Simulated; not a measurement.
# Si7Ge: energy over two strains, part 2 of 2

How does the energy of Si₇Ge (P-43m, No. 215; 8 atoms in the cell) change over two coordinates at once? A grid of runs gives the map.

DFT PBE, scalar-relativistic, plane waves, PAW. Earlier steps stand in the parts before.

## (10) Grid point (−16.5 %, −16.5 %)

Contents of input.yaml:

```yaml
crystal:
  lattice:
    - [5.5004985677, 0.0, -0.4537911318]
    - [0.0, 5.5004985677, -0.4537911318]
    - [-0.4537911318, -0.4537911318, 5.5004985677]
  atoms:
    - { symbol: Si, position: [0.2529043757, 0.2529043757, 0.2529043757] }
    - { symbol: Si, position: [0.0, 0.5, 0.5] }
    - { symbol: Si, position: [0.5, 0.5, 0.0] }
    - { symbol: Si, position: [0.5, 0.0, 0.5] }
    - { symbol: Si, position: [0.7470956243, 0.2529043757, 0.7470956243] }
    - { symbol: Si, position: [0.7470956243, 0.7470956243, 0.2529043757] }
    - { symbol: Si, position: [0.2529043757, 0.7470956243, 0.7470956243] }
    - { symbol: Ge, position: [0.0, 0.0, 0.0] }
basis:
  ecutwfc: 420
kpoints:
  mp_grid: { grid: [6, 6, 6] }
hamiltonian:
  xc: pbe
  pseudopotentials: { kind: paw, paw: { folder: soft_1 } }
scf:
  occupations: { method: gaussian, width: 0.05 }
output:
  forces: true
  stress: true
  eigenvalues: true
  write_density: true
  write_potential: true
  elf: true
  volumetric_format: npy
```

Started as:

```console
> dft run input.yaml --threads 2 --pin off --max-ram 4096MiB --backend cpu --events-out ev --progress --plain --runs-dir out
```

The log of the run:

```text
Warning: RAYON_NUM_THREADS=2 ignored (pool sized by the plan → 2); use --threads N
Engine: dft, x86_64-unknown-linux-gnu
Pseudopotentials: kind: paw
Pseudopotential: Si, paw, valence charge 4, recommended cutoff 420 eV (normal), <dir>
Pseudopotential: Ge, paw, valence charge 14, recommended cutoff 420 eV (normal), <dir>
Functional definition: PBE
  parameter kappa = 0.804
  parameter beta = 0.06672455060314922
  exchange = pbe_x(kappa = kappa, mu = beta*pi^2/3)
  correlation = pbe_c(beta = beta)
Crystal: 8 atoms, lattice volume = 164.155 Å³
Basis set: ecut = 420 eV, 3195 PW (Γ), exchange–correlation on 80×80×80 points (8 copies of the dense FFT grid, shifted against one another)
Bands: 29, of which v1, the nominal top of the filled ones, is band 21 counted from 1 (20 counted from 0)
Symmetry: 2 space group operations
Space group: Cm (ITA 8), of the structure as read, at distance tolerance 5.5e-5 Å
k-points: 68 of 216 (time reversal used)
Non-local potential: Si, projectors of the file, l = 0: 2, l = 1: 2, l = 2: 1
Non-local potential: Ge, projectors of the file, l = 0: 2, l = 1: 2, l = 2: 3, l = 3: 1
PAW form: soft (Blöchl's): semilocal exchange-correlation on the pseudo side does not see the compensation charge
PAW one-centre angular grid: Si, 110 points (default); XC on 64 Gauss nodes
PAW one-centre angular grid: Ge, 590 points (default); XC on 64 Gauss nodes
Initial density: superposition of atomic densities (chi_scale 0.1, normalization cell, long waves kept (reshape's long-wave potential 0.01 eV rms))
Initial wavefunctions: pseudopotential atomic-orbital guess
Functional: x = pbe(κ = 0.804, μ = 0.2195149727645171), c = pbe(β = 0.06672455060314922)
SCF iter   1: F=—  HF=-8743.900315 eV  |F-HF|=—  |Δ(HF+E_count)|=         —  Δρ=4.85e-2  dr2=4.13e0  ethr=3.10e-3  ⟨swp⟩=9.4  Hψ=12202  notcnv=0
preconditioner: auto → Resta (q_TF=auto, 2.174 Å⁻¹)  ε∞=5.3  [insulator: Δε(μ)=0.099 eV  Ē_g=7.911 eV  σ=0.050 eV  W_gap=0.63  n_scr=24 (ndim 8)  ℏωp=16.4 eV  f_vac=0.000  D(μ)=0.29/eV (n_scr^D=0)  ε∞_Penn≈5.3]
SCF iter   2: F=—  HF=-8743.053116 eV  |F-HF|=—  |Δ(HF+E_count)|=   8.47e-1  Δρ=2.73e-2  dr2=1.32e0  ethr=3.10e-3  ⟨swp⟩=3.4  Hψ=3920  notcnv=0  defer=177
preconditioner: auto → Kerker (q_TF=auto, 2.174 Å⁻¹)  [metal: Δε(μ)=0.020 eV  Ē_g=7.834 eV  σ=0.050 eV  W_gap=0.22  n_scr=24 (ndim 8)  ℏωp=16.4 eV  f_vac=0.000  D(μ)=0.35/eV (n_scr^D=0)]
SCF iter   3: F=—  HF=-8742.723691 eV  |F-HF|=—  |Δ(HF+E_count)|=   3.29e-1  Δρ=3.60e-3  dr2=2.70e-2  ethr=3.10e-3  ⟨swp⟩=2.9  Hψ=3291  notcnv=0  defer=177
SCF iter   4: F=—  HF=-8742.716615 eV  |F-HF|=—  |Δ(HF+E_count)|=   7.08e-3  Δρ=2.28e-3  dr2=1.46e-2  ethr=6.42e-5  ⟨swp⟩=2.2  Hψ=4269  notcnv=0  defer=178
SCF iter   5: F=—  HF=-8742.718509 eV  |F-HF|=—  |Δ(HF+E_count)|=   1.89e-3  Δρ=1.04e-3  dr2=3.50e-3  ethr=3.48e-5  ⟨swp⟩=2.0  Hψ=3225  notcnv=0  defer=178
SCF iter   6: F=—  HF=-8742.719717 eV  |F-HF|=—  |Δ(HF+E_count)|=   1.21e-3  Δρ=2.91e-4  dr2=2.75e-4  ethr=8.34e-6  ⟨swp⟩=3.0  Hψ=3288  notcnv=0  defer=178
SCF iter   7: F=—  HF=-8742.719886 eV  |F-HF|=—  |Δ(HF+E_count)|=   1.68e-4  Δρ=4.84e-5  dr2=5.46e-6  ethr=6.56e-7  ⟨swp⟩=2.0  Hψ=3224  notcnv=0  defer=178
SCF iter   8: F=—  HF=-8742.720020 eV  |F-HF|=—  |Δ(HF+E_count)|=   1.34e-4  Δρ=1.02e-5  dr2=2.33e-7  ethr=1.30e-8  ⟨swp⟩=2.0  Hψ=2913  notcnv=0  defer=178
SCF iter   9: F=-8742.720020 eV  HF=-8742.720020 eV  |F-HF|=6.89e-9  |Δ(HF+E_count)|=   2.08e-7  Δρ=2.45e-6  dr2=1.32e-8  ethr=2.38e-10  ⟨swp⟩=18.1  Hψ=16563  notcnv=0
SCF 1 converged in 9 iterations: F = -8742.720020 eV  dr2 = 1.32e-8
SCF converged after 9 iterations
Free energy (F): -8742.720020 eV
Harris-Foulkes:  -8742.720020 eV  (|F-HF|=6.89e-9)
Internal energy: -8742.719050 eV  (E = F + TS)
E sigma→0 (E₀):  -8742.719535 eV
Entropy (-TS):   -0.000970 eV (-0.121 meV/atom)
Fermi energy:    6.514261 eV
--- Per-component energies (eV) ---
  E_band       = -135.003152
  E_kinetic    = 379.883136
  E_local      = -3007.617090  (includes V_loc(G=0)·N_el)
  E_nonlocal   = 379.647439
  E_hartree    = 1407.742814
  E_xc         = -467.494271
  E_vxc        = -399.984494  (∫ρ·V_xc dr)
  E_paw        = -5594.218026  (= ΣΔE_a)
  E_vpaw       = -302.418171  (= ΣTr[D̂ρ^β])
  E_aug_tail   = 0.000291  (compensation charges beyond the density's cutoff)
  E_ewald      = -1840.663342
  E_smearing   = -0.000970  (= −TS)
  E_closure    = -0.000000  (closes the sum)
  Σ components = -8742.720020   (vs F -8742.720020, Δ=0.00e0)
--- Forces (eV/Å), atoms counted from 1 ---
  atom   1  Si     1.88255331     1.88255331     1.36454339
  atom   2  Si    -1.82972049    -1.82722785    -1.26063704
  atom   3  Si    -1.84284235    -1.84284235    -1.38890107
  atom   4  Si    -1.82722785    -1.82972049    -1.26063704
  atom   5  Si     1.79598230     1.89159040     1.24377872
  atom   6  Si     1.83765095     1.83765095     1.36161639
  atom   7  Si     1.89159040     1.79598230     1.24377872
  atom   8  Ge    -1.90801381    -1.90801381    -1.30353545
  max |Σ_I F_I| component: 2.75e-5 eV/Å
--- Stress (GPa, compression-positive) ---
        6.179017       5.876073      16.930600
        5.876073       6.179017      16.930600
       16.930601      16.930601       6.822391
  P = ⅓ Tr σ = 6.3935 GPa (63.935 kbar)
--- Band table (eV; the first three rows and the last of 68) ---
  k-point 0: bands = ["-17.7833", "-17.7517", "-17.7481", "-17.7243", "-17.7241", "-5.7169", "-2.4671", "-2.1735", "-1.6544", "-1.2481", "-0.9044", "-0.8001", "2.8459", "2.8817", "3.4160", "3.9087", "4.5695", "4.5969", "5.9552", "6.2881", "6.4242", "6.4422", "6.6403", "6.6945", "7.0586", "7.3294", "8.2124", "8.3039", "8.8854"]
  k-point 1: bands = ["-17.7833", "-17.7517", "-17.7481", "-17.7243", "-17.7241", "-5.5942", "-2.7933", "-2.3873", "-2.2088", "-0.8031", "-0.6594", "-0.0325", "2.6968", "2.7168", "3.5327", "3.9474", "4.0625", "4.0676", "5.3144", "5.9982", "6.0909", "6.7345", "6.9041", "7.0279", "7.2426", "7.7278", "9.0227", "9.0793", "9.2574"]
  k-point 2: bands = ["-17.7833", "-17.7518", "-17.7481", "-17.7243", "-17.7240", "-5.2295", "-3.7808", "-2.4881", "-2.2668", "-0.5004", "-0.3570", "1.4406", "2.4953", "2.4992", "3.1705", "3.2034", "3.8811", "4.0894", "4.3897", "4.9546", "5.2224", "7.2344", "7.9303", "8.0352", "8.0728", "8.5371", "9.0619", "10.6841", "10.7399"]
  k-point 67: bands = ["-17.7834", "-17.7518", "-17.7481", "-17.7242", "-17.7239", "-4.3917", "-3.5456", "-3.3317", "-2.1158", "-1.0159", "-0.6281", "-0.5115", "-0.3072", "4.3876", "4.5770", "5.1163", "5.2675", "5.5507", "5.5725", "6.0356", "6.0906", "6.3620", "7.3297", "7.4402", "8.7902", "9.1027", "9.1192", "9.1647", "9.5673"]
```

Wall time 11 s (2 threads of Intel Xeon 6975P-C (Granite Rapids), shared host); peak memory 0.57 GiB.

Axes a, b and c in the maps are those of this run's conventional cell (a, b, c = 7.832, 7.779, 5.538 Å).

Density in a lattice plane of the grid's cell (edges 7.83 and 5.54 Å, at 0.000 of the third edge), which holds Si and Ge.

Values in e/Å³, 8 rows by 12 columns:
```
 1.48  0.30  0.07  0.04  0.12  0.30  0.34  0.23  0.07  0.04  0.14  0.62
 0.16  0.07  0.03  0.02  0.06  0.14  0.16  0.08  0.03  0.02  0.06  0.14
 0.04  0.03  0.03  0.04  0.05  0.05  0.04  0.03  0.03  0.04  0.05  0.05
 0.02  0.03  0.07  0.16  0.14  0.06  0.03  0.03  0.08  0.16  0.14  0.06
 0.04  0.07  0.23  0.34  0.30  0.13  0.05  0.08  0.24  0.34  0.30  0.12
 0.16  0.28  0.40  0.14  0.33  0.24  0.16  0.29  0.38  0.14  0.34  0.22
 1.49  0.88  0.65  0.35  0.39  0.39  0.35  0.68  0.66  0.35  0.37  0.43
49.12  1.86  0.28  0.15  0.23  0.33  0.14  0.39  0.28  0.15  0.23  1.82
```
Columns run along the first of these edges and rows up along the second, over one cell in 12 and 8 even steps from the bottom left corner. Atoms in the plane (fractional): Si at (0.25, 0.25), Si at (0.50, 0.00), Si at (0.75, 0.25), Ge at (0.00, 0.00).

ELF in the same plane.

Ten even steps from ' ' (0.02) to '@' (0.95):
```
..::----::....--****==----::--==::....--++==--..
====--::      ..--++******++==::      ..========
====::          ..--++****==::..        ::--====
::..              ..::::::::..            ..::::
                                                
            ......                ........      
        ..--======::..          ..--======::..  
      ..--++******++--..      ..--++******++::..
    ..--========++**++::    ..--========++**==::
::--==++==::====++####++----++**==::====++####==
++++##%%##====++%%@@%%##**##%%@@##====++%%@@%%**
====##@@@@##==##@@@@@@%%**%%@@@@@@**==##@@@@##++
....==##%%##**%%@@@@@@**--++%%@@@@%%**##%%##==::
%%::--++**++==**%%%%**==++--++####++==++**++--::
```
Columns run along the first of these edges and rows up along the second, over one cell in 24 and 14 even steps from the bottom left corner. Atoms in the plane (fractional): Si at (0.25, 0.25), Si at (0.50, 0.00), Si at (0.75, 0.25), Ge at (0.00, 0.00).

Both are smooth fields of the valence electrons: close to the nuclei they are not physical.

The highest ELF values outside the cores: 0.95 on the Si–Si line, 1.0 Å from Si; 0.92 on the Si–Ge line, 0.9 Å from Si.

Energy on the map's scale: 361 meV/atom.

## (11) Point (−16.5 %, −5.5 %)

input.yaml: that of step 10 with these lines changed.

```diff
@@ -3,4 +3,4 @@
     - [5.5004985677, 0.0, -0.4537911318]
-    - [0.0, 5.5004985677, -0.4537911318]
-    - [-0.4537911318, -0.4537911318, 5.5004985677]
+    - [0.0, 5.5004985677, -0.1512637106]
+    - [-0.4537911318, -0.1512637106, 5.5004985677]
   atoms:
@@ -27,5 +27 @@
   eigenvalues: true
-  write_density: true
-  write_potential: true
-  elf: true
-  volumetric_format: npy
```

Started as:

```console
> dft run input.yaml --threads 2 --pin off --max-ram 4096MiB --backend cpu --events-out ev --progress --plain --runs-dir out
```

The log of the run (excerpt; [...] marks lines left out):

```text
[...]
SCF converged after 9 iterations
Free energy (F): -8744.058296 eV
[...]
E sigma→0 (E₀):  -8744.058091 eV
Entropy (-TS):   -0.000410 eV (-0.051 meV/atom)
Fermi energy:    6.499563 eV
[...]
--- Forces (eV/Å), atoms counted from 1 ---
  atom   1  Si     0.61446510     1.62308656     0.47762917
  atom   2  Si    -0.57334313    -1.60789421    -0.41908771
  atom   3  Si    -0.57502287    -1.60954496    -0.46173558
  atom   4  Si    -0.57007312    -1.58265255    -0.41839631
  atom   5  Si     0.53279983     1.62665353     0.39054834
  atom   6  Si     0.55707639     1.61672097     0.46274777
  atom   7  Si     0.60823553     1.60497034     0.40395264
  atom   8  Ge    -0.59414599    -1.67136484    -0.43565654
[...]
--- Stress (GPa, compression-positive) ---
        3.656337       1.887464      16.252131
        1.887464       2.826181       5.618754
       16.252131       5.618754       3.738539
  P = ⅓ Tr σ = 3.4070 GPa (34.070 kbar)
--- Band table (eV; the first three rows and the last of 112) ---
  k-point 0: bands = ["-17.8006", "-17.7881", "-17.7836", "-17.7612", "-17.7597", "-5.6787", "-2.4200", "-1.8387", "-1.5767", "-1.3938", "-1.2516", "-0.8904", "2.7839", "3.3053", "3.4986", "3.6633", "3.8702", "4.4940", "6.0996", "6.2897", "6.3524", "6.6351", "6.8107", "7.0275", "7.1735", [...]
[...]
```

Run time: 16 s. Hardware: 2 threads of Intel Xeon 6975P-C (Granite Rapids), shared host; peak memory 0.69 GiB.

Energy on the map's scale: 194 meV/atom.

## (12) All points together

15 points were computed, 66 more follow by symmetry. Energies in meV/atom, from the relaxed crystal:

| engineering shear strain yz (%) ↓, engineering shear strain xz (%) → | −22.0 | −16.5 | −11.0 | −5.5 | 0.0 | 5.5 | 11.0 | 16.5 | 22.0 |
| --- | --- | --- | --- | --- | --- | --- | --- | --- | --- |
| 22.0 | 665 | 509 | 399 | 333 | 312 | 333 | 399 | 509 | 665 |
| 16.5 | 509 | 361 | 256 | 194 | 173 | 194 | 256 | 361 | 509 |
| 11.0 | 399 | 256 | 156 | 96 | 76 | 96 | 156 | 256 | 399 |
| 5.5 | 333 | 194 | 96 | 38 | 19 | 38 | 96 | 194 | 333 |
| 0.0 | 312 | 173 | 76 | 19 | 0 | 19 | 76 | 173 | 312 |
| −5.5 | 333 | 194 | 96 | 38 | 19 | 38 | 96 | 194 | 333 |
| −11.0 | 399 | 256 | 156 | 96 | 76 | 96 | 156 | 256 | 399 |
| −16.5 | 509 | 361 | 256 | 194 | 173 | 194 | 256 | 361 | 509 |
| −22.0 | 665 | 509 | 399 | 333 | 312 | 333 | 399 | 509 | 665 |

On the same grid, band gap on the k-mesh (eV):

```tsv
engineering shear strain yz (%) ↓, engineering shear strain xz (%) →	−22.0	−16.5	−11.0	−5.5	0.0	5.5	11.0	16.5	22.0
22.0	0.00	0.00	0.00	0.00	0.00	0.00	0.00	0.00	0.00
16.5	0.00	0.00	0.00	0.00	0.00	0.00	0.00	0.00	0.00
11.0	0.00	0.00	0.09	0.02	0.01	0.02	0.09	0.00	0.00
5.5	0.00	0.00	0.02	0.24	0.28	0.24	0.02	0.00	0.00
0.0	0.00	0.00	0.01	0.28	0.42	0.28	0.01	0.00	0.00
−5.5	0.00	0.00	0.02	0.24	0.28	0.24	0.02	0.00	0.00
−11.0	0.00	0.00	0.09	0.02	0.01	0.02	0.09	0.00	0.00
−16.5	0.00	0.00	0.00	0.00	0.00	0.00	0.00	0.00	0.00
−22.0	0.00	0.00	0.00	0.00	0.00	0.00	0.00	0.00	0.00
```

## (13) Summary of results

This closing draws on all 2 parts.

| quantity | value |
| --- | --- |
| lowest point | (0.0 %, 0.0 %), 0 meV/atom |
| highest computed point | (−22.0 %, −22.0 %), 665 meV/atom above the lowest |
| band gap on the k-mesh (eV) | 0.00 at (−22.0 %, −22.0 %) to 0.42 at (0.0 %, 0.0 %); 0.42 at the lowest point |
| time for all points | 2.6 min on 2 threads, shared host |

The lowest computed point is at (0.0 %, 0.0 %), which is the relaxed crystal itself. The grid shows no well of another kind. The highest computed point, (−22.0 %, −22.0 %), lies 665 meV/atom above the lowest. Round the minimum the two coordinates are nearly uncoupled. The gap closes in part of the range.

The gaps are Kohn-Sham values of a semilocal functional, not quasiparticle or optical gaps. Such gaps usually fall short of the measured ones.
